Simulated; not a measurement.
**CHGeSi (quartet): inputs that go wrong at a displaced geometry (v2)**

2 inputs are run for CHGeSi (quartet) as typed; the log has to tell whether the result can be used and what must change.

Computed with an electronic-structure code, Gaussian basis. Level: the settings change from run to run.

22 further runs of the same task are left out: 10 that didn't finish, 12 set aside as unsound or not needed.

## Step 1: What is computed

The geometry is a PBE0/def2-TZVP stationary point (not a proven minimum) with its atoms shifted at random (size 0.100 Å). No spin-orbit coupling is included. The filled d shell of Ge may be among the frozen orbitals whatever the setting's name suggests; the logs give the count.

4 atoms, charge 0, spin multiplicity 4.

Atoms are counted from 1 here; the program's logs count them from 0.

Bond lengths: C1–Si2 1.796 Å, C1–Ge3 2.063 Å, Si2–Ge3 2.341 Å, Si2–H4 1.505 Å. Angles: Si2–C1–Ge3 74.3°, C1–Si2–Ge3 58.1°, C1–Si2–H4 119.5°, Ge3–Si2–H4 171.9°, C1–Ge3–Si2 47.6°.

As a file:

```xyz
4
CHGeSi
C     0.09712   -1.28105    0.77814
Si   -0.06776    0.33003    1.55414
Ge    0.00886    0.07790   -0.77181
H     0.09197    0.45495    3.04528
```

## Step 2: Try 1

The input, in.yaml:

```yaml
crystal:
  periodic: [false, false, false]
  atoms:
    - {symbol: C, position_ang: [0.097117, -1.281048, 0.778137]}
    - {symbol: Si, position_ang: [-0.067757, 0.330034, 1.554138]}
    - {symbol: Ge, position_ang: [0.008863, 0.077898, -0.771809]}
    - {symbol: H, position_ang: [0.091972, 0.454954, 3.045283]}
basis:
  gaussian: {orbitals: cc-pVDZ}
magnetization: {spin_polarized: false, initial_magnetization: 4}
correlation: {method: bccd_t, electrons: outside_noble_gas, diis_vectors: 12}
scf: {lower_state_search: light}
```

The run is started by

```
dft run in.yaml --threads 1 --pin off --events-out ev --progress --plain --max-ram 2393MiB
```

Output:

```text
Error: a molecule whose nuclei and cores have a total charge of 53 cannot have a net charge of 0 together with 4 unpaired electrons
```

Run time: 0.03 s. Hardware: 1 thread of Arm Neoverse V1, shared host.

What is wrong: The run was refused. The number of unpaired electrons doesn't fit the electron count. To mend it, make charge and initial_magnetization agree.

## Step 3: Try 2

The input, in.yaml:

```yaml
crystal:
  periodic: [false, false, false]
  atoms:
    - {symbol: C, position_ang: [0.097117, -1.281048, 0.778137]}
    - {symbol: Si, position_ang: [-0.067757, 0.330034, 1.554138]}
    - {symbol: Ge, position_ang: [0.008863, 0.077898, -0.771809]}
    - {symbol: H, position_ang: [0.091972, 0.454954, 3.045283]}
basis:
  gaussian: {orbitals: 6-31G}
magnetization: {spin_polarized: false, initial_magnetization: 3}
correlation: {method: fic_mrcisd_q, electrons: all, active_space: {window: {electrons: 5, orbitals: 5}, states: [{multiplicity: 4, irrep: Sigma, weights: [1]}]}}
accuracy: high
```

The command is unchanged.

Output:

```text
Functional definition: HF
  name "HF"
  cite "Fock, Z. Phys. 61, 126 (1930) doi:10.1007/BF01340294"
  parent pbe
  exchange = exact_x
  correlation = 0
1036 factors; integrals over basis functions are off by at most 4.5e-9 eV
mean field evaluation 1: about -65362.0387 eV, gradient 1.7e1 eV
mean field evaluation 2: about -65362.1542 eV, gradient 1.7e1 eV
mean field evaluation 4: about -65364.0290 eV, gradient 2.5e0 eV
mean field evaluation 8: about -65364.2892 eV, gradient 1.1e0 eV
mean field evaluation 16: about -65364.3490 eV, gradient 1.4e-1 eV
mean field evaluation 32: about -65364.5330 eV, gradient 3.9e-5 eV
mean field evaluation 64: about -65364.5315 eV, gradient 1.3e-1 eV
mean field evaluation 96: about -65364.4699 eV, gradient 9.4e-5 eV
mean field evaluation 128: about -65361.4209 eV, gradient 1.5e1 eV
mean field evaluation 160: about -65364.3513 eV, gradient 1.2e-1 eV
mean field -65364.53302169 eV, -2402.1022828754 hartree, gradient 2.7e-8 eV, S^2 3.750000; 15 other end points of the search recorded, 0 dependent functions left out
reference -65364.53302169 eV, -2402.1022828754 hartree; 28, 25 occupied and 25, 28 virtual orbitals, 1036 factors
Error: the irrep Sigma is not accepted for these orbitals, which take A, or 1 to 1
```

It took 9 s on 1 thread of Arm Neoverse V1, shared host.

**Diagnosis.** The run stopped with an error. The symmetry label isn't in the molecule's group. Cure: name an irrep that the log lists.

## Step 4: Summary

```csv
try,level,ended,cause,time
1,BCCD(T) on ROHF/cc-pVDZ,refused,the number of unpaired electrons doesn't fit the electron count,0.03 s
2,"MRCISD+Q(5,5)/6-31G",stopped by an error,the symmetry label isn't in the molecule's group,9 s
```

1 refused, 1 stopped by an error.
